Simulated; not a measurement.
# SnSe: freezing in a mode

The task, for SnSe: trace the energy along mode 7.

Computed with an electronic-structure code (DFT LDA, scalar-relativistic, plane waves, PAW, unless a step's input says otherwise).

2 further runs of the same task are left out: 2 set aside as unsound or not needed. Runs told in other sessions of the task aren't counted.

## Step 1: Starting point

The structure is tetragonal, space group P4/nmm (No. 129). The conventional cell has a = 4.190 Å, b = 4.190 Å, c = 10.980 Å, α = 90.00°, β = 90.00°, γ = 90.00°. Sn (site symmetry 4mm) is surrounded by 5 Se at 2.67 to 2.96 Å. Around Se (site symmetry 4mm) lie 5 Sn at 2.67 to 2.96 Å.

Coordinates:

```
CELL_PARAMETERS angstrom
4.18990 0.00000 0.00000
0.00000 4.18990 0.00000
0.00000 0.00000 21.95925
ATOMIC_POSITIONS crystal
Sn 0.50000 0.00000 0.18908
Sn 0.50000 0.00000 0.68908
Sn 0.00000 0.50000 0.31092
Sn 0.00000 0.50000 0.81092
Se 0.50000 0.00000 0.31089
Se 0.50000 0.00000 0.81089
Se 0.00000 0.50000 0.18911
Se 0.00000 0.50000 0.68911
```

It goes back to an entry of the Materials Project, which need not be the stable form.

It is built from the cell relaxed beforehand with the same method (48.19 Å³/atom).

## Step 2: Zero of energy

The cell is repeated 2 times, 8 atoms in all. Reference values: F = -45053.5970 eV; pressure 0.00 GPa; largest force 0.002 eV/Å; gap on the mesh 1.46 eV. It was computed beforehand with the settings of the runs below.

## Step 3: Next: freezing in a mode

Mode 7 of the phonon run on this cell, counted from the lowest, is frozen in: each atom moves by x times its row below, so x is the largest displacement.

```
atom      ux      uy     uz
 Sn1  -0.470  -0.470  0.000
 Sn2   0.000   0.000  0.000
 Sn3  -0.470  -0.470  0.000
 Sn4   0.000   0.000  0.000
 Se5   0.707   0.707  0.000
 Se6  -0.001  -0.001  0.000
 Se7   0.707   0.707  0.000
 Se8  -0.001  -0.001  0.000
```

## Step 4: At x = -0.400 Å

Contents of input.yaml:

```yaml
crystal:
  lattice:
    - [4.1898989384, 0.0, 0.0]
    - [0.0, 4.1898989384, 0.0]
    - [0.0, 0.0, 21.9592458066]
  atoms:
    - { symbol: Sn, position: [0.5448443598, 0.0448443598, 0.1890816672] }
    - { symbol: Sn, position: [0.5000128246, 1.28246e-05, 0.6890816672] }
    - { symbol: Sn, position: [0.0448443598, 0.5448443598, 0.3109183328] }
    - { symbol: Sn, position: [1.28246e-05, 0.5000128246, 0.8109183328] }
    - { symbol: Se, position: [0.4324941445, -0.0675058555, 0.3108891074] }
    - { symbol: Se, position: [0.5000760856, 7.60856e-05, 0.8108891074] }
    - { symbol: Se, position: [-0.0675058555, 0.4324941445, 0.1891108926] }
    - { symbol: Se, position: [7.60856e-05, 0.5000760856, 0.6891108926] }
basis:
  ecutwfc: 420
kpoints:
  mp_grid: { grid: [6, 6, 2] }
hamiltonian:
  xc: lda
scf:
  occupations: { method: gaussian, width: 0.05 }
output:
  forces: true
  stress: true
  eigenvalues: true
  write_density: true
  write_potential: true
  elf: true
  volumetric_format: npy
```

The run is started by

```
$ dft run input.yaml --threads 2 --pin off --max-ram 5120MiB --backend cpu --events-out ev --progress --plain --runs-dir out
```

The log of the run (excerpt; [...] marks lines left out):

```text
Warning: RAYON_NUM_THREADS=2 ignored (pool sized by the plan → 2); use --threads N
[...]
Pseudopotentials: kind: paw
Pseudopotential: Sn, paw, valence charge 14, recommended cutoff 420 eV (normal), Sn.paw
Pseudopotential: Se, paw, valence charge 16, recommended cutoff 420 eV (normal), Se.paw
Functional definition: SPW92
[...]
Crystal: 8 atoms, lattice volume = 385.500 Å³
Basis set: ecut = 420 eV, 7445 PW (Γ)
Bands: 72, of which v1, the nominal top of the filled ones, is band 60 counted from 1 (59 counted from 0)
Symmetry: 4 space group operations
Space group: Aem2 (ITA 39), of the structure as read, at distance tolerance 7.3e-5 Å
k-points: 26 of 72 (time reversal used)
[...]
SCF iter   1: F=—  HF=-45052.191926 eV  |F-HF|=—  |Δ(HF+E_count)|=         —  Δρ=4.42e-3  dr2=7.70e-2  ethr=1.77e-3  ⟨swp⟩=7.3  Hψ=7979  notcnv=0  defer=8
[...]
SCF iter   7: F=-45052.164731 eV  HF=-45052.164731 eV  |F-HF|=1.28e-8  |Δ(HF+E_count)|=   3.60e-8  Δρ=2.31e-6  dr2=2.84e-8  ethr=8.33e-11  ⟨swp⟩=17.0  Hψ=15810  notcnv=0
[...]
WARN: The output density's exchange-correlation potential varies sharply where the density is thin. Do not read a vacuum level from v_tot or v_xc, or from such a field of the output density. On a cell that repeats whose density bears no net charge and no dipole along the vacuum's axis use [...]
SCF converged after 7 iterations
Free energy (F): -45052.164731 eV
[...]
E sigma→0 (E₀):  -45052.164731 eV
Fermi energy:    3.443397 eV
[...]
--- Forces (eV/Å), atoms counted from 1 ---
  atom   1  Sn    -2.92736583    -2.92736583    -0.29568553
  atom   2  Sn     0.00003525     0.00003525    -0.00118625
  atom   3  Sn    -2.92736583    -2.92736583     0.29568553
  atom   4  Sn     0.00003525     0.00003525     0.00118625
  atom   5  Se     2.92734925     2.92734925    -0.01245194
  atom   6  Se    -0.00003004    -0.00003004     0.00153075
  atom   7  Se     2.92734925     2.92734925     0.01245194
  atom   8  Se    -0.00003004    -0.00003004    -0.00153075
[...]
--- Stress (GPa, compression-positive) ---
        3.885204       3.612801       0.000000
        3.612801       3.885204       0.000000
        0.000000       0.000000       0.315487
  P = ⅓ Tr σ = 2.6953 GPa (26.953 kbar)
--- Band table (eV; the first three rows and the last of 26) ---
[...]
```

Wall time 45 s (2 threads of Intel Xeon at 2.70GHz, shared host); peak memory 0.9 GiB.

The maps below are laid out on this run's own conventional cell (a, b, c = 21.959, 5.925, 5.925 Å).

Density in a lattice plane of the grid's cell (edges 21.96 and 5.93 Å, at 0.250 of the third edge), which holds Sn and Se.

Ten even steps from ' ' (0.00 e/Å³) to '@' (9.00 e/Å³):
```
              **==              ..::  ::::      
        ##@@                    ..::  ::::      
                                                
        ==**                    ::::  ::..      
              @@##              ::::  ::..      
                                                
```
Columns run along the first of these edges and rows up along the second, over one cell in 24 and 6 even steps from the bottom left corner. Atoms in the plane (fractional): Sn at (0.19, 0.29), Sn at (0.69, 0.25), Sn at (0.31, 0.79), Sn at (0.81, 0.75), Se at (0.31, 0.18), Se at (0.81, 0.25), Se at (0.19, 0.68), Se at (0.69, 0.75).

ELF in the same plane.

Ten even steps from '0' (0.00) to '9' (0.81):
```
000699301630001898523830
002975645950001898523830
000267211000000144144100
003610399600003832589810
005954657920003832589810
000011276200000144144100
```
Columns run along the first of these edges and rows up along the second, over one cell in 24 and 6 even steps from the bottom left corner. Atoms in the plane (fractional): Sn at (0.19, 0.29), Sn at (0.69, 0.25), Sn at (0.31, 0.79), Sn at (0.81, 0.75), Se at (0.31, 0.18), Se at (0.81, 0.25), Se at (0.19, 0.68), Se at (0.69, 0.75).

Both are smooth fields of the valence electrons: close to the nuclei they are not physical.

The highest ELF values outside the cores: 0.85 beside Se, off the lines to its neighbours, 0.9 Å from Se; 0.80 outside the outer layer, 1.7 Å from Sn; 0.79 in the shell around Se, 0.8 Å from Se.

## Step 5: Point x = 0.300 Å

Contents of input.yaml:

```yaml
crystal:
  lattice:
    - [4.1898989384, 0.0, 0.0]
    - [0.0, 4.1898989384, 0.0]
    - [0.0, 0.0, 21.9592458066]
  atoms:
    - { symbol: Sn, position: [0.4663667301, -0.0336332699, 0.1890816672] }
    - { symbol: Sn, position: [0.4999903815, -9.6185e-06, 0.6890816672] }
    - { symbol: Sn, position: [-0.0336332699, 0.4663667301, 0.3109183328] }
    - { symbol: Sn, position: [-9.6185e-06, 0.4999903815, 0.8109183328] }
    - { symbol: Se, position: [0.5506293917, 0.0506293917, 0.3108891074] }
    - { symbol: Se, position: [0.4999429358, -5.70642e-05, 0.8108891074] }
    - { symbol: Se, position: [0.0506293917, 0.5506293917, 0.1891108926] }
    - { symbol: Se, position: [-5.70642e-05, 0.4999429358, 0.6891108926] }
basis:
  ecutwfc: 420
kpoints:
  mp_grid: { grid: [6, 6, 2] }
hamiltonian:
  xc: lda
scf:
  occupations: { method: gaussian, width: 0.05 }
output:
  forces: true
  stress: true
  eigenvalues: true
```

The run is started by

```
$ dft run input.yaml --threads 2 --pin off --max-ram 5120MiB --backend cpu --events-out ev --progress --plain --runs-dir out
```

The log of the run (excerpt; [...] marks lines left out):

```text
[...]
SCF converged after 7 iterations
Free energy (F): -45053.112729 eV
[...]
E sigma→0 (E₀):  -45053.112729 eV
Fermi energy:    3.446916 eV
[...]
--- Forces (eV/Å), atoms counted from 1 ---
  atom   1  Sn     1.27312909     1.27312909    -0.17409900
  atom   2  Sn    -0.00002897    -0.00002897    -0.00119643
  atom   3  Sn     1.27312909     1.27312909     0.17409900
  atom   4  Sn    -0.00002897    -0.00002897     0.00119643
  atom   5  Se    -1.27311976    -1.27311976    -0.01854587
  atom   6  Se     0.00001974     0.00001974     0.00152485
  atom   7  Se    -1.27311976    -1.27311976     0.01854587
  atom   8  Se     0.00001974     0.00001974    -0.00152485
[...]
--- Stress (GPa, compression-positive) ---
        1.808166       1.668676       0.000000
        1.668676       1.808166       0.000000
        0.000000       0.000000       0.173565
  P = ⅓ Tr σ = 1.2633 GPa (12.633 kbar)
--- Band table (eV; the first three rows and the last of 26) ---
[...]
```

It took 28 s on 2 threads of Intel Xeon at 2.70GHz, shared host; peak memory 0.88 GiB.

## Step 6: Point x = -0.200 Å

Contents of input.yaml:

```yaml
crystal:
  lattice:
    - [4.1898989384, 0.0, 0.0]
    - [0.0, 4.1898989384, 0.0]
    - [0.0, 0.0, 21.9592458066]
  atoms:
    - { symbol: Sn, position: [0.5224221799, 0.0224221799, 0.1890816672] }
    - { symbol: Sn, position: [0.5000064123, 6.4123e-06, 0.6890816672] }
    - { symbol: Sn, position: [0.0224221799, 0.5224221799, 0.3109183328] }
    - { symbol: Sn, position: [6.4123e-06, 0.5000064123, 0.8109183328] }
    - { symbol: Se, position: [0.4662470722, -0.0337529278, 0.3108891074] }
    - { symbol: Se, position: [0.5000380428, 3.80428e-05, 0.8108891074] }
    - { symbol: Se, position: [-0.0337529278, 0.4662470722, 0.1891108926] }
    - { symbol: Se, position: [3.80428e-05, 0.5000380428, 0.6891108926] }
basis:
  ecutwfc: 420
kpoints:
  mp_grid: { grid: [6, 6, 2] }
hamiltonian:
  xc: lda
scf:
  occupations: { method: gaussian, width: 0.05 }
output:
  forces: true
  stress: true
  eigenvalues: true
```

The run is started by

```
$ dft run input.yaml --threads 2 --pin off --max-ram 5120MiB --backend cpu --events-out ev --progress --plain --runs-dir out
```

The log of the run (excerpt; [...] marks lines left out):

```text
Warning: RAYON_NUM_THREADS=2 ignored (pool sized by the plan → 2); use --threads N
[...]
Pseudopotentials: kind: paw
Pseudopotential: Sn, paw, valence charge 14, recommended cutoff 420 eV (normal), Sn.paw
Pseudopotential: Se, paw, valence charge 16, recommended cutoff 420 eV (normal), Se.paw
Functional definition: SPW92
[...]
Crystal: 8 atoms, lattice volume = 385.500 Å³
Basis set: ecut = 420 eV, 7445 PW (Γ)
Bands: 72, of which v1, the nominal top of the filled ones, is band 60 counted from 1 (59 counted from 0)
Symmetry: 4 space group operations
Space group: Aem2 (ITA 39), of the structure as read, at distance tolerance 7.3e-5 Å
k-points: 26 of 72 (time reversal used)
[...]
SCF iter   1: F=—  HF=-45053.520579 eV  |F-HF|=—  |Δ(HF+E_count)|=         —  Δρ=4.23e-3  dr2=7.92e-2  ethr=1.77e-3  ⟨swp⟩=7.2  Hψ=7431  notcnv=0  defer=8
[...]
SCF iter   7: F=-45053.487813 eV  HF=-45053.487813 eV  |F-HF|=8.59e-10  |Δ(HF+E_count)|=   1.58e-7  Δρ=4.52e-6  dr2=6.30e-8  ethr=8.33e-11  ⟨swp⟩=9.7  Hψ=9097  notcnv=0
[...]
SCF converged after 7 iterations
Free energy (F): -45053.487813 eV
[...]
E sigma→0 (E₀):  -45053.487813 eV
Fermi energy:    3.436223 eV
[...]
--- Forces (eV/Å), atoms counted from 1 ---
  atom   1  Sn    -0.42243858    -0.42243858    -0.08409752
  atom   2  Sn     0.00002175     0.00002175    -0.00117725
  atom   3  Sn    -0.42243858    -0.42243858     0.08409752
  atom   4  Sn     0.00002175     0.00002175     0.00117725
  atom   5  Se     0.42244861     0.42244861    -0.01212033
  atom   6  Se    -0.00001951    -0.00001951     0.00153416
  atom   7  Se     0.42244861     0.42244861     0.01212033
  atom   8  Se    -0.00001951    -0.00001951    -0.00153416
[...]
--- Stress (GPa, compression-positive) ---
        0.689421       0.624906       0.000000
        0.624906       0.689421       0.000000
        0.000000       0.000000       0.080663
  P = ⅓ Tr σ = 0.4865 GPa (4.865 kbar)
--- Band table (eV; the first three rows and the last of 26) ---
[...]
```

Wall time 31 s (2 threads of Intel Xeon at 2.70GHz, shared host); peak memory 0.89 GiB.

## Step 7: At x = 0.100 Å

Contents of input.yaml:

```yaml
crystal:
  lattice:
    - [4.1898989384, 0.0, 0.0]
    - [0.0, 4.1898989384, 0.0]
    - [0.0, 0.0, 21.9592458066]
  atoms:
    - { symbol: Sn, position: [0.48878891, -0.01121109, 0.1890816672] }
    - { symbol: Sn, position: [0.4999967938, -3.2062e-06, 0.6890816672] }
    - { symbol: Sn, position: [-0.01121109, 0.48878891, 0.3109183328] }
    - { symbol: Sn, position: [-3.2062e-06, 0.4999967938, 0.8109183328] }
    - { symbol: Se, position: [0.5168764639, 0.0168764639, 0.3108891074] }
    - { symbol: Se, position: [0.4999809786, -1.90214e-05, 0.8108891074] }
    - { symbol: Se, position: [0.0168764639, 0.5168764639, 0.1891108926] }
    - { symbol: Se, position: [-1.90214e-05, 0.4999809786, 0.6891108926] }
basis:
  ecutwfc: 420
kpoints:
  mp_grid: { grid: [6, 6, 2] }
hamiltonian:
  xc: lda
scf:
  occupations: { method: gaussian, width: 0.05 }
output:
  forces: true
  stress: true
  eigenvalues: true
  write_density: true
  write_potential: true
  elf: true
  volumetric_format: npy
```

The run is started by

```
$ dft run input.yaml --threads 2 --pin off --max-ram 5120MiB --backend cpu --events-out ev --progress --plain --runs-dir out
```

The log of the run (excerpt; [...] marks lines left out):

```text
Warning: RAYON_NUM_THREADS=2 ignored (pool sized by the plan → 2); use --threads N
[...]
Pseudopotentials: kind: paw
Pseudopotential: Sn, paw, valence charge 14, recommended cutoff 420 eV (normal), Sn.paw
Pseudopotential: Se, paw, valence charge 16, recommended cutoff 420 eV (normal), Se.paw
Functional definition: SPW92
[...]
Crystal: 8 atoms, lattice volume = 385.500 Å³
Basis set: ecut = 420 eV, 7445 PW (Γ)
Bands: 72, of which v1, the nominal top of the filled ones, is band 60 counted from 1 (59 counted from 0)
Symmetry: 4 space group operations
Space group: Aem2 (ITA 39), of the structure as read, at distance tolerance 7.3e-5 Å
k-points: 26 of 72 (time reversal used)
[...]
SCF iter   1: F=—  HF=-45053.620763 eV  |F-HF|=—  |Δ(HF+E_count)|=         —  Δρ=4.18e-3  dr2=7.76e-2  ethr=1.77e-3  ⟨swp⟩=7.2  Hψ=7257  notcnv=0  defer=3
[...]
SCF iter   7: F=-45053.587641 eV  HF=-45053.587641 eV  |F-HF|=2.06e-8  |Δ(HF+E_count)|=   1.77e-7  Δρ=5.19e-6  dr2=8.78e-8  ethr=8.33e-11  ⟨swp⟩=16.9  Hψ=17217  notcnv=0
[...]
WARN: The output density's exchange-correlation potential varies sharply where the density is thin. Do not read a vacuum level from v_tot or v_xc, or from such a field of the output density. On a cell that repeats whose density bears no net charge and no dipole along the vacuum's axis use [...]
SCF converged after 7 iterations
Free energy (F): -45053.587641 eV
[...]
E sigma→0 (E₀):  -45053.587641 eV
Fermi energy:    3.427047 eV
[...]
--- Forces (eV/Å), atoms counted from 1 ---
  atom   1  Sn     0.06724564     0.06724564    -0.02375170
  atom   2  Sn    -0.00001231    -0.00001231    -0.00116807
  atom   3  Sn     0.06724564     0.06724564     0.02375170
  atom   4  Sn    -0.00001231    -0.00001231     0.00116807
  atom   5  Se    -0.06726248    -0.06726248    -0.00269837
  atom   6  Se     0.00002127     0.00002127     0.00152361
  atom   7  Se    -0.06726248    -0.06726248     0.00269837
  atom   8  Se     0.00002127     0.00002127    -0.00152361
[...]
--- Stress (GPa, compression-positive) ---
        0.154550       0.135488       0.000000
        0.135488       0.154550       0.000000
        0.000000       0.000000       0.024104
  P = ⅓ Tr σ = 0.1111 GPa (1.111 kbar)
--- Band table (eV; the first three rows and the last of 26) ---
[...]
```

Run time: 42 s. Hardware: 2 threads of Intel Xeon at 2.70GHz, shared host; peak memory 0.89 GiB.

Axes a, b and c in the maps are those of this run's conventional cell (a, b, c = 21.959, 5.925, 5.925 Å).

Density in a lattice plane of the grid's cell (edges 21.96 and 5.93 Å, at 0.250 of the third edge), which holds Sn and Se.

Ten even steps from '0' (0.00 e/Å³) to '9' (3.47 e/Å³):
```
000079054000000056076000
000033097000000056076000
000000000000000000000000
000045097000000067065000
000079033000000067065000
000000000000000000000000
```
Columns run along the first of these edges and rows up along the second, over one cell in 24 and 6 even steps from the bottom left corner. Atoms in the plane (fractional): Sn at (0.19, 0.24), Sn at (0.69, 0.25), Sn at (0.31, 0.74), Sn at (0.81, 0.75), Se at (0.31, 0.27), Se at (0.81, 0.25), Se at (0.19, 0.77), Se at (0.69, 0.75).

ELF in the same plane.

Ten even steps from ' ' (0.00) to '@' (0.82):
```
    ..%%@@##**----%%--      ..%%@@%%++::--%%--  
    ..%%@@@@++::::##--      ..%%@@%%++::--%%--  
        --::..++++..          ..====..====..    
    --%%----**##@@%%..      --%%--::++%%@@%%..  
    --##::::++@@@@%%..      --%%--::++%%@@%%..  
      ..++++..::--            ..====..====..    
```
Columns run along the first of these edges and rows up along the second, over one cell in 24 and 6 even steps from the bottom left corner. Atoms in the plane (fractional): Sn at (0.19, 0.24), Sn at (0.69, 0.25), Sn at (0.31, 0.74), Sn at (0.81, 0.75), Se at (0.31, 0.27), Se at (0.81, 0.25), Se at (0.19, 0.77), Se at (0.69, 0.75).

Both are smooth fields of the valence electrons: close to the nuclei they are not physical.

Outside the cores ELF peaks at 0.84 beside Se, off the lines to its neighbours, 0.9 Å from Se; 0.79 in the shell around Se, 0.9 Å from Se; 0.76 beside Sn, off the lines to its neighbours, 1.6 Å from Sn.

## Step 8: Point x = 0.350 Å

Contents of input.yaml:

```yaml
crystal:
  lattice:
    - [4.1898989384, 0.0, 0.0]
    - [0.0, 4.1898989384, 0.0]
    - [0.0, 0.0, 21.9592458066]
  atoms:
    - { symbol: Sn, position: [0.4607611852, -0.0392388148, 0.1890816672] }
    - { symbol: Sn, position: [0.4999887785, -1.12215e-05, 0.6890816672] }
    - { symbol: Sn, position: [-0.0392388148, 0.4607611852, 0.3109183328] }
    - { symbol: Sn, position: [-1.12215e-05, 0.4999887785, 0.8109183328] }
    - { symbol: Se, position: [0.5590676236, 0.0590676236, 0.3108891074] }
    - { symbol: Se, position: [0.4999334251, -6.65749e-05, 0.8108891074] }
    - { symbol: Se, position: [0.0590676236, 0.5590676236, 0.1891108926] }
    - { symbol: Se, position: [-6.65749e-05, 0.4999334251, 0.6891108926] }
basis:
  ecutwfc: 420
kpoints:
  mp_grid: { grid: [6, 6, 2] }
hamiltonian:
  xc: lda
scf:
  occupations: { method: gaussian, width: 0.05 }
output:
  forces: true
  stress: true
  eigenvalues: true
  write_density: true
  write_potential: true
  elf: true
  volumetric_format: npy
```

The run is started by

```
$ dft run input.yaml --threads 2 --pin off --max-ram 5120MiB --backend cpu --events-out ev --progress --plain --runs-dir out
```

The log of the run (excerpt; [...] marks lines left out):

```text
[...]
WARN: The output density's exchange-correlation potential varies sharply where the density is thin. Do not read a vacuum level from v_tot or v_xc, or from such a field of the output density. On a cell that repeats whose density bears no net charge and no dipole along the vacuum's axis use [...]
SCF converged after 7 iterations
Free energy (F): -45052.735336 eV
[...]
E sigma→0 (E₀):  -45052.735336 eV
Fermi energy:    3.451730 eV
[...]
--- Forces (eV/Å), atoms counted from 1 ---
  atom   1  Sn     1.97091422     1.97091422    -0.23065597
  atom   2  Sn    -0.00003219    -0.00003219    -0.00119872
  atom   3  Sn     1.97091422     1.97091422     0.23065597
  atom   4  Sn    -0.00003219    -0.00003219     0.00119872
  atom   5  Se    -1.97090311    -1.97090311    -0.01753773
  atom   6  Se     0.00002465     0.00002465     0.00152325
  atom   7  Se    -1.97090311    -1.97090311     0.01753773
  atom   8  Se     0.00002465     0.00002465    -0.00152325
[...]
--- Stress (GPa, compression-positive) ---
        2.694272       2.497709       0.000000
        2.497709       2.694272       0.000000
        0.000000       0.000000       0.237548
  P = ⅓ Tr σ = 1.8754 GPa (18.754 kbar)
--- Band table (eV; the first three rows and the last of 26) ---
[...]
```

It took 41 s on 2 threads of Intel Xeon at 2.70GHz, shared host; peak memory 0.9 GiB.

The maps below are laid out on this run's own conventional cell (a, b, c = 21.959, 5.925, 5.925 Å).

Density in a lattice plane of the grid's cell (edges 21.96 and 5.93 Å, at 0.250 of the third edge), which holds Sn and Se.

Ten even steps from '0' (0.00 e/Å³) to '9' (8.26 e/Å³):
```
000079011000000022032000
000000064000000022032000
000000000000000000000000
000011097000000023022000
000046000000000023022000
000000000000000000000000
```
Columns run along the first of these edges and rows up along the second, over one cell in 24 and 6 even steps from the bottom left corner. Atoms in the plane (fractional): Sn at (0.19, 0.21), Sn at (0.69, 0.25), Sn at (0.31, 0.71), Sn at (0.81, 0.75), Se at (0.31, 0.31), Se at (0.81, 0.25), Se at (0.19, 0.81), Se at (0.69, 0.75).

ELF in the same plane.

Ten even steps from ' ' (0.00) to '@' (0.82):
```
    ::@@##****==++@@==      ..%%@@%%++::--%%--  
      ##@@@@==  ..##--      ..%%@@%%++::--%%--  
        ....::##**::          ..====..====..    
    ==@@++==****##@@::      --%%--::++%%@@%%..  
    --##..  ==@@@@##        --%%--::++%%@@%%..  
      ::**##::....            ..====..====..    
```
Columns run along the first of these edges and rows up along the second, over one cell in 24 and 6 even steps from the bottom left corner. Atoms in the plane (fractional): Sn at (0.19, 0.21), Sn at (0.69, 0.25), Sn at (0.31, 0.71), Sn at (0.81, 0.75), Se at (0.31, 0.31), Se at (0.81, 0.25), Se at (0.19, 0.81), Se at (0.69, 0.75).

Both are smooth fields of the valence electrons: close to the nuclei they are not physical.

Outside the cores ELF peaks at 0.85 beside Se, off the lines to its neighbours, 0.9 Å from Se; 0.79 in the shell around Se, 0.9 Å from Se; 0.79 outside the outer layer, 1.7 Å from Sn.

(Continued in part 2 of 2.)
